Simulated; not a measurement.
# C₂H₄BClO: Born-Oppenheimer dynamics

What does C₂H₄BClO do in its first 10 fs with a Langevin thermostat, with the temperature set to 500 K?

The runs use an electronic-structure code, Gaussian basis; BLYP/6-31G* with D4 dispersion.

### 1 The geometry

An earlier PBE0-D4 in a triple-zeta def2 set relaxation fixed the geometry.

SMILES `ClB1CCO1`, 9 atoms, charge 0, spin multiplicity 1.

Atoms are counted from 1 here; the program's logs count them from 0.

Bond lengths: Cl1–B2 1.742 Å, B2–C3 1.572 Å, B2–O5 1.359 Å, C3–C4 1.533 Å, C3–H6 1.089 Å, C3–H7 1.089 Å, C4–O5 1.463 Å, C4–H8 1.091 Å, C4–H9 1.091 Å. Angles: Cl1–B2–C3 137.8°, Cl1–B2–O5 125.5°, C3–B2–O5 96.7°, B2–C3–C4 79.6°, B2–C3–H6 117.2°, B2–C3–H7 117.2°, C4–C3–H6 115.5°, C4–C3–H7 115.5°, H6–C3–H7 109.5°, C3–C4–O5 94.2°, C3–C4–H8 115.9°, C3–C4–H9 115.9°, O5–C4–H8 109.6°, O5–C4–H9 109.6°, H8–C4–H9 110.3°, B2–O5–C4 89.5°.

### 2 Dynamics

in.yaml

```yaml
crystal:
  periodic: [false, false, false]
  atoms:
    - {symbol: Cl, position_ang: [-1.627888, 2.139278, 0.909619]}
    - {symbol: B, position_ang: [-0.734123, 0.794070, 0.257241]}
    - {symbol: C, position_ang: [0.659057, 0.101012, 0.483938]}
    - {symbol: C, position_ang: [0.091178, -0.777419, -0.637022]}
    - {symbol: O, position_ang: [-1.163489, -0.031808, -0.733578]}
    - {symbol: H, position_ang: [1.547981, 0.674767, 0.224367]}
    - {symbol: H, position_ang: [0.815455, -0.400651, 1.438208]}
    - {symbol: H, position_ang: [0.618543, -0.731867, -1.590500]}
    - {symbol: H, position_ang: [-0.118314, -1.813682, -0.369472]}
basis:
  gaussian: {orbitals: "6-31G*"}
hamiltonian: {xc: {name: BLYP}, dispersion: d4}
md: {timestep: 0.5 fs, n_steps: 20, ensemble: nvt_langevin, temperature: 500, initial_velocities: maxwell_boltzmann, friction: 0.01, seed: 685}
```

Command:

```sh
> dft run in.yaml --threads 2 --pin off --events-out ev --progress --plain --max-ram 4352MiB
```

Log:

```text
Functional definition: BLYP
  name "BLYP"
  cite "Becke, Phys. Rev. A 38, 3098 (1988) doi:10.1103/PhysRevA.38.3098"
  cite "Lee, Yang & Parr, Phys. Rev. B 37, 785 (1988) doi:10.1103/PhysRevB.37.785"
  parameter beta = 0.0042
  parameter a = 0.04918
  parameter b = 0.132
  parameter c = 0.2533
  parameter d = 0.349
  exchange = b88_x(beta = beta)
  correlation = lyp_c(a = a, b = b, c = c, d = d)
1009 factors; their error is unknown
mean field evaluation 1: about -17376.6360 eV, gradient 5.9e1 eV
mean field evaluation 2: about -17356.0707 eV, gradient 1.1e2 eV
mean field evaluation 4: about -17384.3283 eV, gradient 6.6e0 eV
mean field evaluation 8: about -17384.4198 eV, gradient 2.0e-1 eV
mean field evaluation 16: about -17384.3457 eV, gradient 4.7e-4 eV
mean field -17384.34570464 eV, -638.8629211130 hartree, gradient 5.2e-5 eV, S^2 0.000000; 0 other end points of the search recorded, 0 dependent functions left out
the calculation of the forces begins
reference -17384.34596544 eV, -638.8629306971 hartree; 23, 23 occupied and 64, 64 virtual orbitals, 1009 factors
md step     0: t =     0.00 fs  T =   444.4 K  F+E_penalty+E_count = -17384.75065876 eV  E_kin = 0.517040 eV  (28 SCF iters)
these checks for a lower state are left out or cut short: starts, cluster_reference, orbital_swaps, neighbouring_geometries, increment
1009 factors; their error is unknown
mean field -17384.32456784 eV, -638.8621443498 hartree, gradient 1.2e-5 eV, S^2 0.000000; 0 other end points of the search recorded, 0 dependent functions left out
the calculation of the forces begins
reference -17384.32482780 eV, -638.8621539030 hartree; 23, 23 occupied and 64, 64 virtual orbitals, 1009 factors
md step     1: t =     0.50 fs  T =   371.6 K  F+E_penalty+E_count = -17384.72979372 eV  E_kin = 0.432306 eV  (33 SCF iters, 3 dispersion substeps)
these checks for a lower state are left out or cut short: starts, cluster_reference, orbital_swaps, neighbouring_geometries, increment
1009 factors; their error is unknown
mean field evaluation 32: about -17384.2966 eV, gradient 1.2e-5 eV
mean field -17384.29658040 eV, -638.8611158301 hartree, gradient 1.2e-5 eV, S^2 0.000000; 0 other end points of the search recorded, 0 dependent functions left out
the calculation of the forces begins
reference -17384.29683971 eV, -638.8611253598 hartree; 23, 23 occupied and 64, 64 virtual orbitals, 1009 factors
md step     2: t =     1.00 fs  T =   345.9 K  F+E_penalty+E_count = -17384.70200571 eV  E_kin = 0.402359 eV  (33 SCF iters, 3 dispersion substeps)
these checks for a lower state are left out or cut short: starts, cluster_reference, orbital_swaps, neighbouring_geometries, increment
1009 factors; their error is unknown
mean field -17384.26921473 eV, -638.8601101603 hartree, gradient 1.2e-5 eV, S^2 0.000000; 0 other end points of the search recorded, 0 dependent functions left out
the calculation of the forces begins
reference -17384.26947363 eV, -638.8601196749 hartree; 23, 23 occupied and 64, 64 virtual orbitals, 1009 factors
md step     3: t =     1.50 fs  T =   321.1 K  F+E_penalty+E_count = -17384.67474490 eV  E_kin = 0.373523 eV  (32 SCF iters, 3 dispersion substeps)
these checks for a lower state are left out or cut short: starts, cluster_reference, orbital_swaps, neighbouring_geometries, increment
1009 factors; their error is unknown
mean field -17384.24969679 eV, -638.8593928892 hartree, gradient 1.2e-5 eV, S^2 0.000000; 0 other end points of the search recorded, 0 dependent functions left out
the calculation of the forces begins
reference -17384.24995557 eV, -638.8594023994 hartree; 23, 23 occupied and 64, 64 virtual orbitals, 1009 factors
md step     4: t =     2.00 fs  T =   305.3 K  F+E_penalty+E_count = -17384.65520364 eV  E_kin = 0.355119 eV  (33 SCF iters, 3 dispersion substeps)
these checks for a lower state are left out or cut short: starts, cluster_reference, orbital_swaps, neighbouring_geometries, increment
1009 factors; their error is unknown
mean field -17384.24282284 eV, -638.8591402762 hartree, gradient 1.2e-5 eV, S^2 0.000000; 0 other end points of the search recorded, 0 dependent functions left out
the calculation of the forces begins
reference -17384.24308183 eV, -638.8591497942 hartree; 23, 23 occupied and 64, 64 virtual orbitals, 1009 factors
md step     5: t =     2.50 fs  T =   315.5 K  F+E_penalty+E_count = -17384.64818747 eV  E_kin = 0.367023 eV  (32 SCF iters, 3 dispersion substeps)
these checks for a lower state are left out or cut short: starts, cluster_reference, orbital_swaps, neighbouring_geometries, increment
1009 factors; their error is unknown
mean field -17384.24611868 eV, -638.8592613962 hartree, gradient 1.2e-5 eV, S^2 0.000000; 0 other end points of the search recorded, 0 dependent functions left out
the calculation of the forces begins
reference -17384.24637818 eV, -638.8592709328 hartree; 23, 23 occupied and 64, 64 virtual orbitals, 1009 factors
md step     6: t =     3.00 fs  T =   316.8 K  F+E_penalty+E_count = -17384.65123102 eV  E_kin = 0.368576 eV  (33 SCF iters, 3 dispersion substeps)
these checks for a lower state are left out or cut short: starts, cluster_reference, orbital_swaps, neighbouring_geometries, increment
1009 factors; their error is unknown
mean field evaluation 64: about -17384.2519 eV, gradient 3.5e-1 eV
mean field -17384.25210555 eV, -638.8594814098 hartree, gradient 1.3e-5 eV, S^2 0.000000; 0 other end points of the search recorded, 0 dependent functions left out
the calculation of the forces begins
reference -17384.25236584 eV, -638.8594909751 hartree; 23, 23 occupied and 64, 64 virtual orbitals, 1009 factors
md step     7: t =     3.50 fs  T =   332.0 K  F+E_penalty+E_count = -17384.65685614 eV  E_kin = 0.386235 eV  (32 SCF iters, 3 dispersion substeps)
these checks for a lower state are left out or cut short: starts, cluster_reference, orbital_swaps, neighbouring_geometries, increment
1009 factors; their error is unknown
mean field -17384.25079098 eV, -638.8594331002 hartree, gradient 1.3e-5 eV, S^2 0.000000; 0 other end points of the search recorded, 0 dependent functions left out
the calculation of the forces begins
reference -17384.25105220 eV, -638.8594426998 hartree; 23, 23 occupied and 64, 64 virtual orbitals, 1009 factors
md step     8: t =     4.00 fs  T =   310.3 K  F+E_penalty+E_count = -17384.65512579 eV  E_kin = 0.360977 eV  (33 SCF iters, 3 dispersion substeps)
these checks for a lower state are left out or cut short: starts, cluster_reference, orbital_swaps, neighbouring_geometries, increment
1009 factors; their error is unknown
mean field -17384.23851276 eV, -638.8589818838 hartree, gradient 1.3e-5 eV, S^2 0.000000; 0 other end points of the search recorded, 0 dependent functions left out
the calculation of the forces begins
reference -17384.23877492 eV, -638.8589915180 hartree; 23, 23 occupied and 64, 64 virtual orbitals, 1009 factors
md step     9: t =     4.50 fs  T =   293.5 K  F+E_penalty+E_count = -17384.64242143 eV  E_kin = 0.341498 eV  (33 SCF iters, 3 dispersion substeps)
these checks for a lower state are left out or cut short: starts, cluster_reference, orbital_swaps, neighbouring_geometries, increment
1009 factors; their error is unknown
mean field -17384.21732835 eV, -638.8582033713 hartree, gradient 1.3e-5 eV, S^2 0.000000; 0 other end points of the search recorded, 0 dependent functions left out
the calculation of the forces begins
reference -17384.21759143 eV, -638.8582130391 hartree; 23, 23 occupied and 64, 64 virtual orbitals, 1009 factors
md step    10: t =     5.00 fs  T =   303.7 K  F+E_penalty+E_count = -17384.62077972 eV  E_kin = 0.353342 eV  (33 SCF iters, 3 dispersion substeps)
these checks for a lower state are left out or cut short: starts, cluster_reference, orbital_swaps, neighbouring_geometries, increment
1009 factors; their error is unknown
mean field evaluation 96: about -17384.1924 eV, gradient 1.3e-5 eV
mean field -17384.19243738 eV, -638.8572886450 hartree, gradient 1.3e-5 eV, S^2 0.000000; 0 other end points of the search recorded, 0 dependent functions left out
the calculation of the forces begins
reference -17384.19270126 eV, -638.8572983423 hartree; 23, 23 occupied and 64, 64 virtual orbitals, 1009 factors
md step    11: t =     5.50 fs  T =   267.0 K  F+E_penalty+E_count = -17384.59539943 eV  E_kin = 0.310667 eV  (32 SCF iters, 3 dispersion substeps)
these checks for a lower state are left out or cut short: starts, cluster_reference, orbital_swaps, neighbouring_geometries, increment
1009 factors; their error is unknown
mean field -17384.16993838 eV, -638.8564618220 hartree, gradient 1.3e-5 eV, S^2 0.000000; 0 other end points of the search recorded, 0 dependent functions left out
the calculation of the forces begins
reference -17384.17020288 eV, -638.8564715420 hartree; 23, 23 occupied and 64, 64 virtual orbitals, 1009 factors
md step    12: t =     6.00 fs  T =   259.0 K  F+E_penalty+E_count = -17384.57243550 eV  E_kin = 0.301282 eV  (33 SCF iters, 3 dispersion substeps)
these checks for a lower state are left out or cut short: starts, cluster_reference, orbital_swaps, neighbouring_geometries, increment
1009 factors; their error is unknown
mean field -17384.15470016 eV, -638.8559018276 hartree, gradient 1.3e-5 eV, S^2 0.000000; 0 other end points of the search recorded, 0 dependent functions left out
the calculation of the forces begins
reference -17384.15496507 eV, -638.8559115629 hartree; 23, 23 occupied and 64, 64 virtual orbitals, 1009 factors
md step    13: t =     6.50 fs  T =   241.0 K  F+E_penalty+E_count = -17384.55676126 eV  E_kin = 0.280338 eV  (33 SCF iters, 3 dispersion substeps)
these checks for a lower state are left out or cut short: starts, cluster_reference, orbital_swaps, neighbouring_geometries, increment
1009 factors; their error is unknown
mean field -17384.15130326 eV, -638.8557769940 hartree, gradient 1.3e-5 eV, S^2 0.000000; 0 other end points of the search recorded, 0 dependent functions left out
the calculation of the forces begins
reference -17384.15156837 eV, -638.8557867365 hartree; 23, 23 occupied and 64, 64 virtual orbitals, 1009 factors
md step    14: t =     7.00 fs  T =   220.0 K  F+E_penalty+E_count = -17384.55296299 eV  E_kin = 0.255962 eV  (32 SCF iters, 3 dispersion substeps)
these checks for a lower state are left out or cut short: starts, cluster_reference, orbital_swaps, neighbouring_geometries, increment
1009 factors; their error is unknown
mean field -17384.16094371 eV, -638.8561312737 hartree, gradient 1.3e-5 eV, S^2 0.000000; 0 other end points of the search recorded, 0 dependent functions left out
the calculation of the forces begins
reference -17384.16120876 eV, -638.8561410142 hartree; 23, 23 occupied and 64, 64 virtual orbitals, 1009 factors
md step    15: t =     7.50 fs  T =   233.2 K  F+E_penalty+E_count = -17384.56226904 eV  E_kin = 0.271308 eV  (32 SCF iters, 3 dispersion substeps)
these checks for a lower state are left out or cut short: starts, cluster_reference, orbital_swaps, neighbouring_geometries, increment
1009 factors; their error is unknown
mean field evaluation 128: about -17384.1808 eV, gradient 1.9e-4 eV
mean field -17384.18083501 eV, -638.8568622655 hartree, gradient 1.4e-5 eV, S^2 0.000000; 0 other end points of the search recorded, 0 dependent functions left out
the calculation of the forces begins
reference -17384.18109974 eV, -638.8568719944 hartree; 23, 23 occupied and 64, 64 virtual orbitals, 1009 factors
md step    16: t =     8.00 fs  T =   270.3 K  F+E_penalty+E_count = -17384.58186893 eV  E_kin = 0.314439 eV  (33 SCF iters, 3 dispersion substeps)
these checks for a lower state are left out or cut short: starts, cluster_reference, orbital_swaps, neighbouring_geometries, increment
1009 factors; their error is unknown
mean field -17384.20733836 eV, -638.8578362457 hartree, gradient 1.4e-5 eV, S^2 0.000000; 0 other end points of the search recorded, 0 dependent functions left out
the calculation of the forces begins
reference -17384.20760254 eV, -638.8578459544 hartree; 23, 23 occupied and 64, 64 virtual orbitals, 1009 factors
1009 factors; their error is unknown
mean field evaluation 160: about -17384.2073 eV, gradient 3.5e-3 eV
mean field -17384.20733836 eV, -638.8578362457 hartree, gradient 1.4e-5 eV, S^2 0.000000; 1 other end points of the search recorded, 0 dependent functions left out
the calculation of the forces begins
reference -17384.20760254 eV, -638.8578459544 hartree; 23, 23 occupied and 64, 64 virtual orbitals, 1009 factors
md step    17: t =     8.50 fs  T =   292.4 K  F+E_penalty+E_count = -17384.60811941 eV  E_kin = 0.340121 eV  (51 SCF iters, 3 dispersion substeps)
these checks for a lower state are left out or cut short: starts, cluster_reference, orbital_swaps, neighbouring_geometries, increment
1009 factors; their error is unknown
mean field -17384.23349228 eV, -638.8587973847 hartree, gradient 1.4e-5 eV, S^2 0.000000; 0 other end points of the search recorded, 0 dependent functions left out
the calculation of the forces begins
reference -17384.23375577 eV, -638.8588070678 hartree; 23, 23 occupied and 64, 64 virtual orbitals, 1009 factors
md step    18: t =     9.00 fs  T =   324.8 K  F+E_penalty+E_count = -17384.63406205 eV  E_kin = 0.377899 eV  (33 SCF iters, 3 dispersion substeps)
these checks for a lower state are left out or cut short: starts, cluster_reference, orbital_swaps, neighbouring_geometries, increment
1009 factors; their error is unknown
mean field -17384.25255732 eV, -638.8594980121 hartree, gradient 1.4e-5 eV, S^2 0.000000; 0 other end points of the search recorded, 0 dependent functions left out
the calculation of the forces begins
reference -17384.25282002 eV, -638.8595076661 hartree; 23, 23 occupied and 64, 64 virtual orbitals, 1009 factors
md step    19: t =     9.50 fs  T =   359.3 K  F+E_penalty+E_count = -17384.65293271 eV  E_kin = 0.417961 eV  (32 SCF iters, 3 dispersion substeps)
these checks for a lower state are left out or cut short: starts, cluster_reference, orbital_swaps, neighbouring_geometries, increment
1009 factors; their error is unknown
mean field -17384.26029691 eV, -638.8597824364 hartree, gradient 1.4e-5 eV, S^2 0.000000; 0 other end points of the search recorded, 0 dependent functions left out
the calculation of the forces begins
reference -17384.26055874 eV, -638.8597920588 hartree; 23, 23 occupied and 64, 64 virtual orbitals, 1009 factors
1009 factors; their error is unknown
mean field evaluation 192: about -17376.6286 eV, gradient 5.9e1 eV
mean field -17384.26029691 eV, -638.8597824364 hartree, gradient 1.4e-5 eV, S^2 0.000000; 1 other end points of the search recorded, 0 dependent functions left out
the calculation of the forces begins
reference -17384.26055874 eV, -638.8597920588 hartree; 23, 23 occupied and 64, 64 virtual orbitals, 1009 factors
md step    20: t =    10.00 fs  T =   365.3 K  F+E_penalty+E_count = -17384.66049249 eV  E_kin = 0.424976 eV  (51 SCF iters, 3 dispersion substeps)
Total energy: -17384.66075433 eV, -638.8744989754 hartree
Atom 0 at    -1.625554     2.164904     0.915306 Å, force    -0.469408     0.190386     0.040059 eV/Å
Atom 1 at    -0.826872     0.749675     0.274388 Å, force     1.415516    -0.780062    -0.532726 eV/Å
Atom 2 at     0.621160     0.064873     0.529514 Å, force     0.079157     0.603415     0.106231 eV/Å
Atom 3 at     0.158737    -0.795352    -0.644238 Å, force     0.111459     0.340976    -0.461232 eV/Å
Atom 4 at    -1.132015    -0.038683    -0.831963 Å, force    -0.477068    -0.080396     0.653858 eV/Å
Atom 5 at     1.502731     0.685311     0.282083 Å, force    -0.183798     0.118753     0.100352 eV/Å
Atom 6 at     0.853681    -0.484045     1.443791 Å, force    -0.102908    -0.091550     0.323208 eV/Å
Atom 7 at     0.706422    -0.653845    -1.590779 Å, force     0.114622    -0.314021     0.123139 eV/Å
Atom 8 at     0.045040    -1.857596    -0.374895 Å, force    -0.487571     0.012498    -0.352889 eV/Å
Dipole moment:     0.408004    -0.300353     0.024612 e Å
```

Run time: 34 s. Hardware: 2 threads of Arm Neoverse V1, shared host.

### 3 Frames and traces

Step by step, with energies from the first frame:

```tsv
time (fs)	T (K)	potential (meV)	C4–H8 (Å)
0.0	444	0.0	1.091
0.5	372	20.9	1.078
1.0	346	48.7	1.068
1.5	321	75.9	1.061
2.0	305	95.5	1.058
2.5	315	102.5	1.059
3.0	317	99.4	1.065
3.5	332	93.8	1.074
4.0	310	95.5	1.086
4.5	294	108.2	1.100
5.0	304	129.9	1.114
5.5	267	155.3	1.126
6.0	259	178.2	1.135
6.5	241	193.9	1.141
7.0	220	197.7	1.143
7.5	233	188.4	1.141
8.0	270	168.8	1.137
8.5	292	142.5	1.130
9.0	325	116.6	1.122
9.5	359	97.7	1.113
10.0	365	90.2	1.103
```

Positions (Å) and forces (eV/Å) at 10.0 fs:

```xyz
9

Cl   -1.626    2.165    0.915   -0.469    0.190    0.040
B    -0.827    0.750    0.274    1.416   -0.780   -0.533
C     0.621    0.065    0.530    0.079    0.603    0.106
C     0.159   -0.795   -0.644    0.111    0.341   -0.461
O    -1.132   -0.039   -0.832   -0.477   -0.080    0.654
H     1.503    0.685    0.282   -0.184    0.119    0.100
H     0.854   -0.484    1.444   -0.103   -0.092    0.323
H     0.706   -0.654   -1.591    0.115   -0.314    0.123
H     0.045   -1.858   -0.375   -0.488    0.012   -0.353
```

### 4 What came out

| quantity | value |
| --- | --- |
| length | 20 steps of 0.5 fs |
| temperature, first and last frame | 444, 365 K |
| temperature, second half | mean 285 K, from 220 to 365 K |
| swing of the potential | 198 meV |
| range of C4–H8 | 1.058 to 1.143 Å |

In words: The temperature starts at 444 K and ranges from 220 to 444 K; in so small a system it swings widely. The first value differs from the one set because the log counts other degrees of freedom than the draw of velocities did. C4–H8 swings most, by 0.08 Å; no bond breaks. A run of 10 fs gives no averages.
